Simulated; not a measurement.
# C₂H₅BS: single points with varied inputs, part 2 of 2

Gaussian basis; the settings change from run to run.

### 6 B2PLYP/def2-SVP

Options: multiplicity 3, the search for lower states set to off.

in.yaml reads:

```yaml
crystal:
  periodic: [false, false, false]
  atoms:
    - {symbol: C, position_ang: [-1.069561, 0.403765, -0.395018]}
    - {symbol: B, position_ang: [0.001122, -0.492380, 0.316433]}
    - {symbol: C, position_ang: [1.457678, -0.055311, 0.506563]}
    - {symbol: S, position_ang: [2.050436, -0.738991, -0.837807]}
    - {symbol: H, position_ang: [-0.656433, 1.254900, -0.938771]}
    - {symbol: H, position_ang: [-1.735837, 0.797119, 0.385405]}
    - {symbol: H, position_ang: [-1.704555, -0.177337, -1.067851]}
    - {symbol: H, position_ang: [-0.305325, -1.550302, 0.793143]}
    - {symbol: H, position_ang: [2.050976, 0.512236, 1.220902]}
basis:
  gaussian: {orbitals: def2-SVP}
magnetization: {spin_polarized: true, initial_magnetization: 2}
hamiltonian: {xc: {name: B2PLYP}}
scf: {lower_state_search: off}
output: {forces: true}
```

Started as:

```
$ dft run in.yaml --threads 2 --pin off --events-out ev --progress --plain --max-ram 4352MiB
```

Log:

```text
Functional definition: B2PLYP
  name "B2PLYP"
  cite "Grimme, J. Chem. Phys. 124, 034108 (2006) doi:10.1063/1.2148954"
  cite "Becke, Phys. Rev. A 38, 3098 (1988) doi:10.1103/PhysRevA.38.3098"
  cite "Lee, Yang & Parr, Phys. Rev. B 37, 785 (1988) doi:10.1103/PhysRevB.37.785"
  parameter a = 0.53
  parameter c = 0.27
  exchange = (1 - a)*b88_x + a*exact_x
  correlation = (1 - c)*lyp_c + c*(mp2_os + mp2_ss)
these checks for a lower state are left out or cut short: starts, cluster_reference, orbital_swaps, neighbouring_geometries, increment
857 factors; integrals over basis functions are off by at most 1.0e-3 eV
mean field evaluation 1: about -13641.6774 eV, gradient 3.2e1 eV
mean field evaluation 2: about -13641.7404 eV, gradient 3.2e1 eV
mean field evaluation 4: about -13646.9982 eV, gradient 3.8e0 eV
mean field evaluation 8: about -13647.1443 eV, gradient 5.8e-1 eV
mean field evaluation 16: about -13647.1549 eV, gradient 3.3e-3 eV
mean field -13647.15490662 eV, -501.5236924445 hartree, gradient 3.8e-6 eV, S^2 2.013055; 0 other end points of the search recorded, 0 dependent functions left out
8 core orbitals not correlated: weight in the atoms' cores, before any rotation towards them, 1.000 or more for the frozen orbitals, at most 0.000 for the correlated occupied ones
reference -13647.15505008 eV, -501.5236977164 hartree; 12, 10 occupied and 65, 67 virtual orbitals, 857 factors
second order -15.32794303 eV of doubles, -0.00000000 eV of singles
the calculation of the forces begins
mean field evaluation 32: about -13647.1549 eV, gradient 3.8e-6 eV
Total energy: -13651.29359470 eV, -501.6757864259 hartree
Atom 0 at    -1.069561     0.403765    -0.395018 Å, force     0.219404    -0.138102    -0.043987 eV/Å
Atom 1 at     0.001122    -0.492380     0.316433 Å, force    -1.389572     0.277602     0.680388 eV/Å
Atom 2 at     1.457678    -0.055311     0.506563 Å, force     0.441315     1.007529     1.339671 eV/Å
Atom 3 at     2.050436    -0.738991    -0.837807 Å, force     1.493683    -1.006750    -2.167459 eV/Å
Atom 4 at    -0.656433     1.254900    -0.938771 Å, force     0.121205     0.178304    -0.092583 eV/Å
Atom 5 at    -1.735837     0.797119     0.385405 Å, force    -0.156194     0.025762     0.206842 eV/Å
Atom 6 at    -1.704555    -0.177337    -1.067851 Å, force    -0.259465    -0.177820    -0.155399 eV/Å
Atom 7 at    -0.305325    -1.550302     0.793143 Å, force    -0.246714    -0.269015    -0.034034 eV/Å
Atom 8 at     2.050976     0.512236     1.220902 Å, force    -0.223662     0.102489     0.266561 eV/Å
Dipole moment:     0.009123     0.162933     0.060946 e Å
Checks for a lower state left out: starts, cluster_reference, orbital_swaps, neighbouring_geometries, increment
```

Run time: 6.5 s. Hardware: 2 threads of Arm Neoverse V2, shared host.

Largest force 2.818 eV/Å, dipole 0.84 D, ⟨S²⟩ 2.013.

### 7 r2SCANh/cc-pVDZ

This run has a grid of angular degree 23, high accuracy, the search for lower states set to full.

in.yaml, as its differences from that of step 6:

```diff
@@ -13,6 +13,5 @@
 basis:
-  gaussian: {orbitals: def2-SVP}
-magnetization: {spin_polarized: true, initial_magnetization: 2}
-hamiltonian: {xc: {name: B2PLYP}}
-scf: {lower_state_search: off}
-output: {forces: true}
+  gaussian: {orbitals: cc-pVDZ, final_grid: {core_spheres: 8, valence_spheres: 7, degree: 23}}
+hamiltonian: {xc: {name: r2SCANh}}
+accuracy: high
+scf: {lower_state_search: full}
```

Launched as before.

Log:

```text
Functional definition: r2SCANh
  name "r2SCANh"
  cite "Bursch, Neugebauer, Ehlert & Grimme, J. Chem. Phys. 156, 134105 (2022) doi:10.1063/5.0086040"
  cite "Furness, Kaplan, Ning, Perdew & Sun, J. Phys. Chem. Lett. 11, 8208 (2020) doi:10.1021/acs.jpclett.0c02405"
  cite "Furness, Kaplan, Ning, Perdew & Sun, J. Phys. Chem. Lett. 11, 9248 (2020) doi:10.1021/acs.jpclett.0c03077"
  parent r2scan
  parameter a = 0.1
  parameter k0 = 0.174
  parameter k1 = 0.065
  parameter a1 = 4.9479
  exchange = (1 - a)*r2scan_x(k0 = k0, k1 = k1, a1 = a1) + a*exact_x
  correlation = r2scan_c
2025 factors; integrals over basis functions are off by at most 3.8e-9 eV
mean field evaluation 1: about -13654.0388 eV, gradient 6.0e1 eV
mean field evaluation 2: about -13654.1446 eV, gradient 6.0e1 eV
mean field evaluation 4: about -13663.2962 eV, gradient 1.2e1 eV
mean field evaluation 8: about -13663.7312 eV, gradient 4.2e-1 eV
mean field evaluation 16: about -13663.7318 eV, gradient 8.3e-5 eV
mean field -13663.73184168 eV, -502.1328835718 hartree, gradient 7.0e-8 eV, S^2 0.000000; 0 other end points of the search recorded, 0 dependent functions left out
reference -13663.73184207 eV, -502.1328835860 hartree; 19, 19 occupied and 66, 66 virtual orbitals, 2025 factors
Total energy: -13663.73184207 eV, -502.1328835860 hartree
```

It took 2 s on 2 threads of Arm Neoverse V2, shared host.

### 8 PBE/6-31G

This run has a grid of angular degree 47, a point charge of 1.00 e beside it, D4 dispersion, high accuracy.

in.yaml, as its differences from that of step 7:

```diff
@@ -13,5 +13,5 @@
 basis:
-  gaussian: {orbitals: cc-pVDZ, final_grid: {core_spheres: 8, valence_spheres: 7, degree: 23}}
-hamiltonian: {xc: {name: r2SCANh}}
+  gaussian: {orbitals: 6-31G, final_grid: {core_spheres: 20, valence_spheres: 16, degree: 47}, point_charges: [{charge: 1.00, position_ang: [6.774, -0.856, 0.131]}]}
+hamiltonian: {xc: {name: PBE}, dispersion: d4}
 accuracy: high
-scf: {lower_state_search: full}
+output: {forces: true}
```

The command is unchanged.

Log:

```text
Functional definition: PBE
  name "PBE"
  cite "Perdew, Burke & Ernzerhof, Phys. Rev. Lett. 77, 3865 (1996) doi:10.1103/PhysRevLett.77.3865"
  parent pbe
  parameter kappa = 0.804
  parameter beta = 0.06672455060314922
  exchange = pbe_x(kappa = kappa, mu = beta*pi^2/3)
  correlation = pbe_c(beta = beta)
1301 factors; integrals over basis functions are off by at most 3.9e-9 eV
mean field evaluation 1: about -13647.6616 eV, gradient 5.6e1 eV
mean field evaluation 2: about -13632.3850 eV, gradient 8.4e1 eV
mean field evaluation 4: about -13655.4402 eV, gradient 8.5e0 eV
mean field evaluation 8: about -13655.6475 eV, gradient 1.8e-1 eV
mean field evaluation 16: about -13655.6476 eV, gradient 8.8e-7 eV
mean field -13655.64761546 eV, -501.8357937378 hartree, gradient 5.5e-8 eV, S^2 0.000000; 0 other end points of the search recorded, 0 dependent functions left out
the calculation of the forces begins
reference -13655.64761804 eV, -501.8357938325 hartree; 19, 19 occupied and 31, 31 virtual orbitals, 1301 factors
Total energy: -13655.81920157 eV, -501.8420994112 hartree
Atom 0 at    -1.069561     0.403765    -0.395018 Å, force     0.145224    -0.100216    -0.008073 eV/Å
Atom 1 at     0.001122    -0.492380     0.316433 Å, force    -0.440962     0.300738     0.551456 eV/Å
Atom 2 at     1.457678    -0.055311     0.506563 Å, force    -1.242897     1.028393     2.218043 eV/Å
Atom 3 at     2.050436    -0.738991    -0.837807 Å, force     1.967312    -1.408203    -2.951020 eV/Å
Atom 4 at    -0.656433     1.254900    -0.938771 Å, force     0.130489     0.290603    -0.184465 eV/Å
Atom 5 at    -1.735837     0.797119     0.385405 Å, force    -0.217302     0.123325     0.284418 eV/Å
Atom 6 at    -1.704555    -0.177337    -1.067851 Å, force    -0.203491    -0.220593    -0.224815 eV/Å
Atom 7 at    -0.305325    -1.550302     0.793143 Å, force    -0.046618    -0.190339     0.059738 eV/Å
Atom 8 at     2.050976     0.512236     1.220902 Å, force    -0.018306     0.190469     0.305316 eV/Å
Dipole moment:    -0.331148     0.277319     0.271832 e Å
```

Run time: 1.9 s. Hardware: 2 threads of Arm Neoverse V2, shared host.

Largest force 3.816 eV/Å, dipole 2.45 D.

### 9 BHLYP/def2-TZVP

Options: unrestricted orbitals, atoms shaken by 0.15 Å, density fitting with cc-pVTZ-jkfit, a grid of angular degree 47.

in.yaml reads:

```yaml
crystal:
  periodic: [false, false, false]
  atoms:
    - {symbol: C, position_ang: [-1.074259, 0.358284, -0.444261]}
    - {symbol: B, position_ang: [-0.144542, -0.511643, 0.390816]}
    - {symbol: C, position_ang: [1.502334, -0.148426, 0.610870]}
    - {symbol: S, position_ang: [2.052120, -0.884054, -0.699663]}
    - {symbol: H, position_ang: [-0.570586, 1.218840, -1.382081]}
    - {symbol: H, position_ang: [-2.073142, 0.874334, 0.648098]}
    - {symbol: H, position_ang: [-1.603075, 0.019412, -1.164419]}
    - {symbol: H, position_ang: [-0.289229, -1.636817, 0.983080]}
    - {symbol: H, position_ang: [2.188383, 0.618807, 1.299116]}
basis:
  gaussian: {orbitals: def2-TZVP, fitting: {mean_field: cc-pVTZ-jkfit}, final_grid: {core_spheres: 20, valence_spheres: 16, degree: 47}}
magnetization: {spin_polarized: true, initial_magnetization: 0}
hamiltonian: {xc: {name: BHLYP}}
```

Same command.

Log:

```text
Functional definition: BHLYP
  name "BHLYP"
  cite "Becke, J. Chem. Phys. 98, 1372 (1993) doi:10.1063/1.464304"
  cite "Becke, Phys. Rev. A 38, 3098 (1988) doi:10.1103/PhysRevA.38.3098"
  cite "Lee, Yang & Parr, Phys. Rev. B 37, 785 (1988) doi:10.1103/PhysRevB.37.785"
  parameter a = 0.5
  exchange = (1 - a)*b88_x + a*exact_x
  correlation = lyp_c
508 factors; integrals over basis functions are off by at most 3.4e-1 eV
mean field evaluation 1: about -13655.8179 eV, gradient 3.3e1 eV
mean field evaluation 2: about -13653.8058 eV, gradient 3.7e1 eV
mean field evaluation 4: about -13661.5134 eV, gradient 2.9e0 eV
mean field evaluation 8: about -13661.5582 eV, gradient 4.0e-2 eV
mean field evaluation 16: about -13661.5583 eV, gradient 4.4e-5 eV
mean field -13661.55825930 eV, -502.0530058926 hartree, gradient 4.4e-5 eV, S^2 0.000000; 1 other end points of the search recorded, 0 dependent functions left out
reference -13661.55844152 eV, -502.0530125888 hartree; 19, 19 occupied and 141, 141 virtual orbitals, 508 factors
Total energy: -13661.55844152 eV, -502.0530125888 hartree
```

It took 5.5 s on 2 threads of Arm Neoverse V2, shared host.

⟨S²⟩ 0.000.

### 10 CCSD/cc-pVTZ

Set apart from the defaults: atoms shaken by 0.08 Å, finite nuclei.

in.yaml reads:

```yaml
crystal:
  periodic: [false, false, false]
  atoms:
    - {symbol: C, position_ang: [-1.031816, 0.384755, -0.390833]}
    - {symbol: B, position_ang: [0.064973, -0.462971, 0.299751]}
    - {symbol: C, position_ang: [1.629503, -0.129044, 0.551260]}
    - {symbol: S, position_ang: [1.968156, -0.614093, -0.937435]}
    - {symbol: H, position_ang: [-0.610198, 1.300352, -1.004107]}
    - {symbol: H, position_ang: [-1.683845, 0.873448, 0.390223]}
    - {symbol: H, position_ang: [-1.795391, -0.042054, -1.035440]}
    - {symbol: H, position_ang: [-0.282634, -1.489673, 0.853175]}
    - {symbol: H, position_ang: [1.916763, 0.476547, 1.153430]}
basis:
  gaussian: {orbitals: cc-pVTZ, nuclear_model: gaussian}
hamiltonian: {xc: {name: HF}}
correlation: {method: ccsd}
```

The command is unchanged.

Log:

```text
Functional definition: HF
  name "HF"
  cite "Fock, Z. Phys. 61, 126 (1930) doi:10.1007/BF01340294"
  parent pbe
  exchange = exact_x
  correlation = 0
1099 factors; integrals over basis functions are off by at most 8.0e-4 eV
mean field evaluation 1: about -13624.8966 eV, gradient 2.9e1 eV
mean field evaluation 2: about -13625.1370 eV, gradient 2.9e1 eV
mean field evaluation 4: about -13627.7456 eV, gradient 3.9e0 eV
mean field evaluation 8: about -13627.8159 eV, gradient 3.5e-1 eV
mean field evaluation 16: about -13624.8954 eV, gradient 2.9e1 eV
mean field -13627.81716942 eV, -500.8130437100 hartree, gradient 2.6e-6 eV, S^2 0.000000; 0 other end points of the search recorded, 0 dependent functions left out; unrestricted orbitals would lower it
8 core orbitals not correlated: weight in the atoms' cores, before any rotation towards them, 1.000 or more for the frozen orbitals, at most 0.000 for the correlated occupied ones
reference -13627.81716942 eV, -500.8130437100 hartree; 11, 11 occupied and 175, 175 virtual orbitals, 1099 factors
second order -16.69559653 eV of doubles, -0.00000000 eV of singles
cycle   1  -17.23854937 eV  change   -5.4e-1 eV  update   1.1e-1
cycle   2  -17.72111554 eV  change   -4.8e-1 eV  update   3.5e-2
cycle   3  -17.85769293 eV  change   -1.4e-1 eV  update   2.3e-2
cycle   4  -17.84749359 eV  change    1.0e-2 eV  update   7.2e-3
cycle   5  -17.84541733 eV  change    2.1e-3 eV  update   3.4e-3
cycle   6  -17.84568173 eV  change   -2.6e-4 eV  update   9.6e-4
cycle   7  -17.84555051 eV  change    1.3e-4 eV  update   3.7e-4
cycle   8  -17.84560701 eV  change   -5.7e-5 eV  update   1.7e-4
cycle   9  -17.84565725 eV  change   -5.0e-5 eV  update   9.5e-5
cycle  10  -17.84559538 eV  change    6.2e-5 eV  update   6.1e-5
cycle  11  -17.84563191 eV  change   -3.7e-5 eV  update   3.8e-5
cycle  12  -17.84563349 eV  change   -1.6e-6 eV  update   1.9e-5
Total energy: -13645.66280291 eV, -501.4688586446 hartree
```

Run time: 21 s. Hardware: 2 threads of Arm Neoverse V2, shared host; peak memory 2.2 GiB.

T1 0.018.

### 11 The runs in one table

| level | charge | multiplicity | geometry | functions | energy (eV) | time |
| --- | --- | --- | --- | --- | --- | --- |
| r2SCAN50/pcseg-2 | 0 | 1 | relaxed, point charge | 194 | -13664.616 | 22 s |
| SPW92/def2-SVPD | 0 | 3 | scaled | 127 | -13590.875 | 0.9 s |
| r2SCAN0/aug-pcseg-2 | 0 | 1 | relaxed | 303 | -13664.818 | 51 s |
| CAM-B3LYP/def2-TZVP | 0 | 1 | relaxed | 160 | -13666.040 | 3 s |
| B2PLYP/def2-SVP | 0 | 3 | relaxed | 85 | -13651.294 | 6.5 s |
| r2SCANh/cc-pVDZ | 0 | 1 | relaxed | 85 | -13663.732 | 2 s |
| PBE/6-31G | 0 | 1 | relaxed, point charge | 50 | -13655.819 | 1.9 s |
| BHLYP/def2-TZVP | 0 | 1 | shaken | 160 | -13661.558 | 5.5 s |
| CCSD/cc-pVTZ | 0 | 1 | shaken | 194 | -13645.663 | 21 s |

### 12 Outcome

What follows sums up all 2 parts.

| quantity | value |
| --- | --- |
| runs | 9 |
| quickest | SPW92/def2-SVPD, 0.9 s |
| slowest | r2SCAN0/aug-pcseg-2, 51 s |
| spread of total energies, same state and geometry | 2.3 eV |
| dipole, same state and geometry | 1.49 to 1.52 D |

**Reading.** r2SCAN0/aug-pcseg-2 took 57 times as long as SPW92/def2-SVPD. The jobs differ in tasks and options as well as level. Total energies at one charge and spin differ by 2 eV between levels, so only differences within one level mean anything. At the PBE0-D4/def2-TZVP geometry and in the same state, runs without warnings or point charges leave forces up to 0.26 eV/Å (CAM-B3LYP/def2-TZVP).
